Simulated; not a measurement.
# CaNi2 (Fd-3m): from the first guess to the electronic structure

Aim: bring CaNi2 (Fd-3m) to zero pressure, then compute its bands, density of states and charges.

Program: an electronic-structure code. Level of theory: DFT r²SCAN, scalar-relativistic, plane waves, PAW (the target; the first runs use scalar-relativistic PBE). These are calculated values, not measurements.

**Measured values to compare with.**

“Nearly itinerant ferromagnetism in CaNi2 and CaNi3”, 2012, arxiv:1204.6355 reports, for a powder of CaNi2: lattice constant a 7.252 ± 0.006 Å.

The runs below are set against these values where they give the same quantity.

**1. The starting structure**

It takes space group Fd-3m (No. 227, cubic). Conventional cell: a = 7.125 Å, b = 7.125 Å, c = 7.125 Å, α = 90.00°, β = 90.00°, γ = 90.00°. Around Ca (site symmetry -43m) lie 12 Ni at 2.95 Å and 4 Ca at 3.09 Å. Ni (site symmetry -3m) is surrounded by 6 Ni at 2.52 Å.

Coordinates:

```xyz
6
Lattice="0.0000 3.5627 3.5627 3.5627 0.0000 3.5627 3.5627 3.5627 0.0000" Properties=species:S:1:pos:R:3 pbc="T T T"
Ca    0.0000    0.0000    0.0000
Ca    1.7813    1.7813    1.7813
Ni    4.4533    4.4533    4.4533
Ni    4.4533    2.6720    2.6720
Ni    2.6720    4.4533    2.6720
Ni    2.6720    2.6720    4.4533
```

Starting moments: Ni 0.80 μB.

**2. At the starting volume (PBE, 6×6×6 mesh)**

input.yaml reads:

```yaml
crystal:
  lattice:
    - [0.0, 3.5626648874, 3.5626648874]
    - [3.5626648874, 0.0, 3.5626648874]
    - [3.5626648874, 3.5626648874, 0.0]
  atoms:
    - { symbol: Ca, position: [0.0, 0.0, 0.0] }
    - { symbol: Ca, position: [0.25, 0.25, 0.25] }
    - { symbol: Ni, position: [0.625, 0.625, 0.625], spin: 0.8 }
    - { symbol: Ni, position: [0.125, 0.625, 0.625], spin: 0.8 }
    - { symbol: Ni, position: [0.625, 0.125, 0.625], spin: 0.8 }
    - { symbol: Ni, position: [0.625, 0.625, 0.125], spin: 0.8 }
basis:
  ecutwfc: 420
  ecutrho_ratio: 4
kpoints:
  mp_grid: { grid: [6, 6, 6] }
hamiltonian:
  xc: pbe
scf:
  occupations: { method: gaussian, width: 0.05 }
output:
  forces: true
  stress: true
  eigenvalues: true
  populations: true
magnetization:
  spin_polarized: true
```

Run with:

```sh
> dft run input.yaml --threads 4 --pin off --max-ram 10240MiB --backend cpu --events-out ev --progress --plain --runs-dir out
```

The log of the run, shortened:

```text
Warning: RAYON_NUM_THREADS=4 ignored (pool sized by the plan → 4); use --threads N
[...]
Pseudopotentials: kind: paw
Pseudopotential: Ca, paw, valence charge 10, recommended cutoff 420 eV (normal), Ca.paw
Pseudopotential: Ni, paw, valence charge 18, recommended cutoff 420 eV (normal), Ni.paw
Functional definition: PBE
[...]
Crystal: 6 atoms, lattice volume = 90.439 Å³
Basis set: ecut = 420 eV, 1807 PW (Γ), exchange–correlation on 72×72×72 points (8 copies of the dense FFT grid, shifted against one another)
Bands: 58, of which v1, the nominal top of the filled ones, is band 46 counted from 1 (45 counted from 0)
Symmetry: 48 space group operations
Space group: Fd-3m (ITA 227), of the structure as read, at distance tolerance 4.5e-5 Å
Magnetic group: BNS 227.128 (UNI 1630), of the structure as read, at distance tolerance 4.5e-5 Å
k-points: 16 of 216
[...]
Starting moments: Σ|m| = 3.2 μB on 4 of 6 sites
[...]
SCF iter   1: F=—  HF=-26997.257118 eV  |F-HF|=—  |Δ(HF+E_count)|=         —  Δρ=1.16e-1 (↑1.16e-1 ↓8.48e-2)  dr2=2.98e1  dr2_m=2.97e-1  M=1.990 μB ∫|m|=2.479 μB  β_m=0.30  ethr=3.10e-3  ⟨swp⟩=8.5  Hψ=8331  notcnv=0  defer=1
[...]
spin=Collinear: Kerker preconditioning applied to the charge; magnetization (m = ρ↑ − ρ↓) channel mixes plain (no charge-response kernel on spin).
[...]
SCF iter  14: F=-26993.721936 eV  HF=-26993.721936 eV  |F-HF|=1.46e-10  |Δ(HF+E_count)|=  2.51e-10  Δρ=3.16e-7 (↑3.16e-7 ↓1.23e-7)  dr2=2.28e-10  dr2_m=1.88e-11  M=0.000 μB ∫|m|=0.000 μB  ethr=1.19e-11  ⟨swp⟩=7.4  Hψ=6425  notcnv=0
[...]
WARN: the starting moments were not kept: the SCF closed with an absolute magnetisation of 1.2e-5 μB, where they sum to 3.2 μB in size (4 sites). That is at most 0.1 of that sum. Measured as dr2_m measures the in/out step, that magnetisation stands 6.3e-11 eV from none, at or under the [...]
SCF converged after 14 iterations
Magnetization: 0.0000 μB (46.0000 up, 46.0000 down)
Absolute magnetization: 0.0000 μB (∫|ρ↑−ρ↓|, with the PAW one-centre terms)
Spin contamination: 0.0000 ħ² per cell (⟨S²⟩ above its minimum at these occupations)
Per-site moments (μB) at R_I (Å): [(-4.6264227691916216e-7, 1.2185273394194556), (-4.626422776966551e-7, 1.2185273394194553), (2.134186674641339e-6, 1.0391636066524959), (2.134186674698596e-6, 1.0391636066524959), (2.13418667490186e-6, 1.0391636066524959), (2.1341866746562235e-6, [...]
Free energy (F): -26993.721936 eV
[...]
E sigma→0 (E₀):  -26993.718950 eV
Entropy (-TS):   -0.005972 eV (-0.995 meV/atom)
Fermi energy:    13.608552 eV
[...]
--- Forces (eV/Å), atoms counted from 1 ---
  atom   1  Ca     0.00000000     0.00000000     0.00000000
  atom   2  Ca    -0.00000000    -0.00000000     0.00000000
  atom   3  Ni     0.00000000    -0.00000000    -0.00000000
  atom   4  Ni     0.00000000    -0.00000000     0.00000000
  atom   5  Ni     0.00000000    -0.00000000    -0.00000000
  atom   6  Ni     0.00000000    -0.00000000    -0.00000000
[...]
--- Stress (GPa, compression-positive) ---
        2.838815      -0.000000       0.000000
       -0.000000       2.838815      -0.000000
        0.000000       0.000000       2.838815
  P = ⅓ Tr σ = 2.8388 GPa (28.388 kbar)
--- Band table (eV; the first three rows and the last of 32) ---
[...]
--- Löwdin populations: 6 sites ---
  site symbol       q [e]    m [muB]
     0     Ca      8.7269    -0.0000
     1     Ca      8.7269    -0.0000
     2     Ni     18.1712     0.0000
     3     Ni     18.1712     0.0000
     4     Ni     18.1712     0.0000
     5     Ni     18.1712     0.0000
  spilling = 0.020234 (of n_electrons = 92.000000)
```

It took 6.7 s on 4 threads of Arm Neoverse V1, shared host; peak memory 0.54 GiB.

This gives: volume 15.073 Å³/atom, pressure 2.84 GPa, a metal on this mesh, no moment left.

**3. Stepping to 15.358 Å³/atom (PBE, 6×6×6 mesh)**

input.yaml reads:

```yaml
crystal:
  lattice:
    - [0.0, 3.5849995662, 3.5849995662]
    - [3.5849995662, 0.0, 3.5849995662]
    - [3.5849995662, 3.5849995662, 0.0]
  atoms:
    - { symbol: Ca, position: [0.0, 0.0, 0.0] }
    - { symbol: Ca, position: [0.25, 0.25, 0.25] }
    - { symbol: Ni, position: [0.625, 0.625, 0.625], spin: 0.05 }
    - { symbol: Ni, position: [0.125, 0.625, 0.625], spin: 0.05 }
    - { symbol: Ni, position: [0.625, 0.125, 0.625], spin: 0.05 }
    - { symbol: Ni, position: [0.625, 0.625, 0.125], spin: 0.05 }
basis:
  ecutwfc: 420
  ecutrho_ratio: 4
kpoints:
  mp_grid: { grid: [6, 6, 6] }
hamiltonian:
  xc: pbe
scf:
  occupations: { method: gaussian, width: 0.05 }
output:
  forces: true
  stress: true
  eigenvalues: true
  populations: true
magnetization:
  spin_polarized: true
```

Run with:

```sh
> dft run input.yaml --threads 4 --pin off --max-ram 10240MiB --backend cpu --events-out ev --progress --plain --runs-dir out
```

The log of the run, shortened:

```text
Warning: RAYON_NUM_THREADS=4 ignored (pool sized by the plan → 4); use --threads N
[...]
[... 4 set-up lines as earlier in the session ...]
[...]
Crystal: 6 atoms, lattice volume = 92.150 Å³
Basis set: ecut = 420 eV, 1807 PW (Γ), exchange–correlation on 72×72×72 points (8 copies of the dense FFT grid, shifted against one another)
Bands: 56, of which v1, the nominal top of the filled ones, is band 46 counted from 1 (45 counted from 0)
[... 2 set-up lines as earlier in the session ...]
Magnetic group: BNS 227.128 (UNI 1630), of the structure as read, at distance tolerance 4.5e-5 Å
k-points: 16 of 216
[...]
Starting moments: Σ|m| = 0.2 μB on 4 of 6 sites
[...]
WARN: the starting moments were not kept: the SCF closed with an absolute magnetisation of 1.2e-6 μB, where they sum to 0.2 μB in size (4 sites). That is at most 0.1 of that sum. Measured as dr2_m measures the in/out step, that magnetisation stands 8.4e-13 eV from none, at or under the [...]
Free energy (F): -26993.742010 eV
[...]
E sigma→0 (E₀):  -26993.738903 eV
Entropy (-TS):   -0.006214 eV (-1.036 meV/atom)
Fermi energy:    13.297029 eV
[...]
--- Forces (eV/Å), atoms counted from 1 ---
  atom   1  Ca    -0.00000000     0.00000000     0.00000000
  atom   2  Ca     0.00000000     0.00000000     0.00000000
  atom   3  Ni     0.00000000    -0.00000000     0.00000000
  atom   4  Ni     0.00000000    -0.00000000     0.00000000
  atom   5  Ni     0.00000000     0.00000000    -0.00000000
  atom   6  Ni     0.00000000    -0.00000000     0.00000000
[...]
--- Stress (GPa, compression-positive) ---
        0.956892       0.000000      -0.000000
        0.000000       0.956892       0.000000
       -0.000000       0.000000       0.956892
  P = ⅓ Tr σ = 0.9569 GPa (9.569 kbar)
--- Band table (eV; the first three rows and the last of 32) ---
[...]
--- Löwdin populations: 6 sites ---
  site symbol       q [e]    m [muB]
     0     Ca      8.7345    -0.0000
     1     Ca      8.7345    -0.0000
     2     Ni     18.1692    -0.0000
     3     Ni     18.1692    -0.0000
     4     Ni     18.1692    -0.0000
     5     Ni     18.1692    -0.0000
  spilling = 0.020156 (of n_electrons = 92.000000)
```

Wall time 6.6 s (4 threads of Arm Neoverse V1, shared host); peak memory 0.54 GiB.

Read off: volume 15.358 Å³/atom, pressure 0.96 GPa, metallic, no moment left.

**4. Volume 15.515 Å³/atom (PBE, 6×6×6 mesh)**

Edit input.yaml of step 3 so:

```diff
@@ -2,5 +2,5 @@
   lattice:
-    - [0.0, 3.5849995662, 3.5849995662]
-    - [3.5849995662, 0.0, 3.5849995662]
-    - [3.5849995662, 3.5849995662, 0.0]
+    - [0.0, 3.5971807439, 3.5971807439]
+    - [3.5971807439, 0.0, 3.5971807439]
+    - [3.5971807439, 3.5971807439, 0.0]
   atoms:
```

Run with:

```sh
> dft run input.yaml --threads 4 --pin off --max-ram 10240MiB --backend cpu --events-out ev --progress --plain --runs-dir out
```

The log of the run, shortened:

```text
Warning: RAYON_NUM_THREADS=4 ignored (pool sized by the plan → 4); use --threads N
[...]
[... 4 set-up lines as earlier in the session ...]
[...]
Crystal: 6 atoms, lattice volume = 93.093 Å³
Basis set: ecut = 420 eV, 1837 PW (Γ), exchange–correlation on 72×72×72 points (8 copies of the dense FFT grid, shifted against one another)
Bands: 56, of which v1, the nominal top of the filled ones, is band 46 counted from 1 (45 counted from 0)
[... 2 set-up lines as earlier in the session ...]
Magnetic group: BNS 227.128 (UNI 1630), of the structure as read, at distance tolerance 4.5e-5 Å
k-points: 16 of 216
[...]
Starting moments: Σ|m| = 0.2 μB on 4 of 6 sites
[...]
WARN: the starting moments were not kept: the SCF closed with an absolute magnetisation of 2.2e-6 μB, where they sum to 0.2 μB in size (4 sites). That is at most 0.1 of that sum. Measured as dr2_m measures the in/out step, that magnetisation stands 2.5e-12 eV from none, at or under the [...]
Free energy (F): -26993.744766 eV
[...]
E sigma→0 (E₀):  -26993.741598 eV
Entropy (-TS):   -0.006336 eV (-1.056 meV/atom)
Fermi energy:    13.130382 eV
[...]
--- Forces (eV/Å), atoms counted from 1 ---
  atom   1  Ca    -0.00000000    -0.00000000     0.00000000
  atom   2  Ca    -0.00000000    -0.00000000    -0.00000000
  atom   3  Ni     0.00000000    -0.00000000     0.00000000
  atom   4  Ni     0.00000000    -0.00000000     0.00000000
  atom   5  Ni     0.00000000     0.00000000    -0.00000000
  atom   6  Ni     0.00000000    -0.00000000     0.00000000
[...]
--- Stress (GPa, compression-positive) ---
       -0.002644      -0.000000       0.000000
        0.000000      -0.002644       0.000000
       -0.000000       0.000000      -0.002644
  P = ⅓ Tr σ = -0.0026 GPa (-0.026 kbar)
--- Band table (eV; the first three rows and the last of 32) ---
[...]
--- Löwdin populations: 6 sites ---
  site symbol       q [e]    m [muB]
     0     Ca      8.7385    -0.0000
     1     Ca      8.7385    -0.0000
     2     Ni     18.1681    -0.0000
     3     Ni     18.1681    -0.0000
     4     Ni     18.1681    -0.0000
     5     Ni     18.1681    -0.0000
  spilling = 0.020115 (of n_electrons = 92.000000)
```

It took 6.7 s on 4 threads of Arm Neoverse V1, shared host; peak memory 0.54 GiB.

Read off: volume 15.515 Å³/atom, pressure 0.00 GPa, no gap, no moment left.

**5. First run at r²SCAN**

input.yaml reads:

```yaml
crystal:
  lattice:
    - [0.0, 3.5971807439, 3.5971807439]
    - [3.5971807439, 0.0, 3.5971807439]
    - [3.5971807439, 3.5971807439, 0.0]
  atoms:
    - { symbol: Ca, position: [0.0, 0.0, 0.0] }
    - { symbol: Ca, position: [0.25, 0.25, 0.25] }
    - { symbol: Ni, position: [0.625, 0.625, 0.625], spin: 0.8 }
    - { symbol: Ni, position: [0.125, 0.625, 0.625], spin: 0.8 }
    - { symbol: Ni, position: [0.625, 0.125, 0.625], spin: 0.8 }
    - { symbol: Ni, position: [0.625, 0.625, 0.125], spin: 0.8 }
basis:
  ecutwfc: 500
  ecutrho_ratio: 4
kpoints:
  mp_grid: { grid: [10, 10, 10] }
hamiltonian:
  xc: r2scan
scf:
  occupations: { method: gaussian, width: 0.05 }
output:
  forces: true
  stress: true
  eigenvalues: true
  populations: true
magnetization:
  spin_polarized: true
```

Run with:

```sh
> dft run input.yaml --threads 4 --pin off --max-ram 10240MiB --backend cpu --events-out ev --progress --plain --runs-dir out
```

The log of the run, shortened:

```text
Warning: RAYON_NUM_THREADS=4 ignored (pool sized by the plan → 4); use --threads N
[...]
[... 1 set-up line as earlier in the session ...]
Pseudopotential: Ca, paw, valence charge 10, recommended cutoff 500 eV (meta_gga), Ca.paw
Pseudopotential: Ni, paw, valence charge 18, recommended cutoff 500 eV (meta_gga), Ni.paw
Functional definition: r2SCAN
[...]
Crystal: 6 atoms, lattice volume = 93.093 Å³
Basis set: ecut = 500 eV, 2421 PW (Γ), exchange–correlation on 160×160×160 points (64 copies of the dense FFT grid, shifted against one another)
Bands: 58, of which v1, the nominal top of the filled ones, is band 46 counted from 1 (45 counted from 0)
[... 2 set-up lines as earlier in the session ...]
Magnetic group: BNS 227.128 (UNI 1630), of the structure as read, at distance tolerance 4.5e-5 Å
k-points: 47 of 1000
[...]
Starting moments: Σ|m| = 3.2 μB on 4 of 6 sites
[...]
Entropy (-TS):   -0.005873 eV (-0.979 meV/atom)
Fermi energy:    13.112440 eV
[...]
--- Forces (eV/Å), atoms counted from 1 ---
  atom   1  Ca    -0.00000000    -0.00000000     0.00000000
  atom   2  Ca    -0.00000000    -0.00000000    -0.00000000
  atom   3  Ni     0.00000000    -0.00000000    -0.00000000
  atom   4  Ni     0.00000000     0.00000000     0.00000000
  atom   5  Ni     0.00000000    -0.00000000     0.00000000
  atom   6  Ni     0.00000000    -0.00000000     0.00000000
[...]
--- Stress (GPa, compression-positive) ---
       -2.858397       0.000000      -0.000000
       -0.000000      -2.858397      -0.000000
       -0.000000      -0.000000      -2.858397
  P = ⅓ Tr σ = -2.8584 GPa (-28.584 kbar)
--- Band table (eV; the first three rows and the last of 94) ---
[...]
--- Löwdin populations: 6 sites ---
  site symbol       q [e]    m [muB]
     0     Ca      8.7380     0.0127
     1     Ca      8.7380     0.0127
     2     Ni     18.1816     0.2831
     3     Ni     18.1816     0.2831
     4     Ni     18.1816     0.2831
     5     Ni     18.1816     0.2831
  spilling = 0.019538 (of n_electrons = 92.000000)
```

It took 49 s on 4 threads of Arm Neoverse V1, shared host; peak memory 1 GiB.

Read off: volume 15.515 Å³/atom, pressure -2.86 GPa, metallic, moments in the atoms' spheres Ni 0.30 μB.

**6. Next volume: 15.220 Å³/atom**

input.yaml reads:

```yaml
crystal:
  lattice:
    - [0.0, 3.5741847833, 3.5741847833]
    - [3.5741847833, 0.0, 3.5741847833]
    - [3.5741847833, 3.5741847833, 0.0]
  atoms:
    - { symbol: Ca, position: [0.0, 0.0, 0.0] }
    - { symbol: Ca, position: [0.25, 0.25, 0.25] }
    - { symbol: Ni, position: [0.625, 0.625, 0.625], spin: 0.33 }
    - { symbol: Ni, position: [0.125, 0.625, 0.625], spin: 0.33 }
    - { symbol: Ni, position: [0.625, 0.125, 0.625], spin: 0.33 }
    - { symbol: Ni, position: [0.625, 0.625, 0.125], spin: 0.33 }
basis:
  ecutwfc: 500
  ecutrho_ratio: 4
kpoints:
  mp_grid: { grid: [10, 10, 10] }
hamiltonian:
  xc: r2scan
scf:
  occupations: { method: gaussian, width: 0.05 }
output:
  forces: true
  stress: true
  eigenvalues: true
  populations: true
magnetization:
  spin_polarized: true
```

Run with:

```sh
> dft run input.yaml --threads 4 --pin off --max-ram 10240MiB --backend cpu --events-out ev --progress --plain --runs-dir out
```

The log of the run, shortened:

```text
Warning: RAYON_NUM_THREADS=4 ignored (pool sized by the plan → 4); use --threads N
[...]
[... 4 set-up lines as earlier in the session ...]
[...]
Crystal: 6 atoms, lattice volume = 91.319 Å³
Basis set: ecut = 500 eV, 2277 PW (Γ), exchange–correlation on 160×160×160 points (64 copies of the dense FFT grid, shifted against one another)
Bands: 56, of which v1, the nominal top of the filled ones, is band 46 counted from 1 (45 counted from 0)
[... 2 set-up lines as earlier in the session ...]
Magnetic group: BNS 227.128 (UNI 1630), of the structure as read, at distance tolerance 4.5e-5 Å
k-points: 47 of 1000
[...]
Starting moments: Σ|m| = 1.32 μB on 4 of 6 sites
[...]
Entropy (-TS):   -0.006405 eV (-1.067 meV/atom)
Fermi energy:    13.425617 eV
[...]
--- Forces (eV/Å), atoms counted from 1 ---
  atom   1  Ca     0.00000000    -0.00000000     0.00000000
  atom   2  Ca    -0.00000000    -0.00000000    -0.00000000
  atom   3  Ni     0.00000000     0.00000000     0.00000000
  atom   4  Ni     0.00000000    -0.00000000     0.00000000
  atom   5  Ni     0.00000000    -0.00000000    -0.00000000
  atom   6  Ni     0.00000000    -0.00000000    -0.00000000
[...]
--- Stress (GPa, compression-positive) ---
       -1.103995       0.000000      -0.000000
        0.000000      -1.103995       0.000000
       -0.000000      -0.000000      -1.103995
  P = ⅓ Tr σ = -1.1040 GPa (-11.040 kbar)
--- Band table (eV; the first three rows and the last of 94) ---
[...]
--- Löwdin populations: 6 sites ---
  site symbol       q [e]    m [muB]
     0     Ca      8.7289     0.0124
     1     Ca      8.7289     0.0124
     2     Ni     18.1846     0.2670
     3     Ni     18.1846     0.2670
     4     Ni     18.1846     0.2670
     5     Ni     18.1846     0.2670
  spilling = 0.019609 (of n_electrons = 92.000000)
```

Run time: 47 s. Hardware: 4 threads of Arm Neoverse V1, shared host; peak memory 0.98 GiB.

Read off: volume 15.220 Å³/atom, pressure -1.10 GPa, a metal on this mesh, moments in the atoms' spheres Ni 0.29 μB.

**7. Stepping to 15.049 Å³/atom**

input.yaml reads:

```yaml
crystal:
  lattice:
    - [0.0, 3.5607410646, 3.5607410646]
    - [3.5607410646, 0.0, 3.5607410646]
    - [3.5607410646, 3.5607410646, 0.0]
  atoms:
    - { symbol: Ca, position: [0.0, 0.0, 0.0] }
    - { symbol: Ca, position: [0.25, 0.25, 0.25] }
    - { symbol: Ni, position: [0.625, 0.625, 0.625], spin: 0.31 }
    - { symbol: Ni, position: [0.125, 0.625, 0.625], spin: 0.31 }
    - { symbol: Ni, position: [0.625, 0.125, 0.625], spin: 0.31 }
    - { symbol: Ni, position: [0.625, 0.625, 0.125], spin: 0.31 }
basis:
  ecutwfc: 500
  ecutrho_ratio: 4
kpoints:
  mp_grid: { grid: [10, 10, 10] }
hamiltonian:
  xc: r2scan
scf:
  occupations: { method: gaussian, width: 0.05 }
output:
  forces: true
  stress: true
  eigenvalues: true
  populations: true
magnetization:
  spin_polarized: true
```

Run with:

```sh
> dft run input.yaml --threads 4 --pin off --max-ram 10240MiB --backend cpu --events-out ev --progress --plain --runs-dir out
```

The log of the run, shortened:

```text
Warning: RAYON_NUM_THREADS=4 ignored (pool sized by the plan → 4); use --threads N
[...]
[... 4 set-up lines as earlier in the session ...]
[...]
Crystal: 6 atoms, lattice volume = 90.292 Å³
Basis set: ecut = 500 eV, 2277 PW (Γ), exchange–correlation on 160×160×160 points (64 copies of the dense FFT grid, shifted against one another)
Bands: 56, of which v1, the nominal top of the filled ones, is band 46 counted from 1 (45 counted from 0)
[... 2 set-up lines as earlier in the session ...]
Magnetic group: BNS 227.128 (UNI 1630), of the structure as read, at distance tolerance 4.5e-5 Å
k-points: 47 of 1000
[...]
Starting moments: Σ|m| = 1.24 μB on 4 of 6 sites
[...]
Entropy (-TS):   -0.006879 eV (-1.146 meV/atom)
Fermi energy:    13.612602 eV
[...]
--- Forces (eV/Å), atoms counted from 1 ---
  atom   1  Ca     0.00000000     0.00000000     0.00000000
  atom   2  Ca     0.00000000     0.00000000    -0.00000000
  atom   3  Ni     0.00000000    -0.00000000     0.00000000
  atom   4  Ni     0.00000000    -0.00000000     0.00000000
  atom   5  Ni     0.00000000    -0.00000000    -0.00000000
  atom   6  Ni     0.00000000    -0.00000000     0.00000000
[...]
--- Stress (GPa, compression-positive) ---
       -0.008405       0.000000      -0.000000
        0.000000      -0.008405       0.000000
        0.000000       0.000000      -0.008405
  P = ⅓ Tr σ = -0.0084 GPa (-0.084 kbar)
--- Band table (eV; the first three rows and the last of 94) ---
[...]
--- Löwdin populations: 6 sites ---
  site symbol       q [e]    m [muB]
     0     Ca      8.7228     0.0115
     1     Ca      8.7228     0.0115
     2     Ni     18.1865     0.2541
     3     Ni     18.1865     0.2541
     4     Ni     18.1865     0.2541
     5     Ni     18.1865     0.2541
  spilling = 0.019657 (of n_electrons = 92.000000)
```

Wall time 43 s (4 threads of Arm Neoverse V1, shared host); peak memory 0.98 GiB.

In short: volume 15.049 Å³/atom, pressure -0.01 GPa, no gap, moments in the atoms' spheres Ni 0.27 μB.

**8. Pressure against volume so far**

| step | level | mesh | relaxed | volume (Å³/atom) | pressure (GPa) |
| --- | --- | --- | --- | --- | --- |
| 2 | PBE | 6×6×6 | nothing | 15.073 | 2.84 |
| 3 | PBE | 6×6×6 | nothing | 15.358 | 0.96 |
| 4 | PBE | 6×6×6 | nothing | 15.515 | 0.00 |
| 5 | r²SCAN | 10×10×10 | nothing | 15.515 | -2.86 |
| 6 | r²SCAN | 10×10×10 | nothing | 15.220 | -1.10 |
| 7 | r²SCAN | 10×10×10 | nothing | 15.049 | -0.01 |

(Part 1 of 2 ends here.)
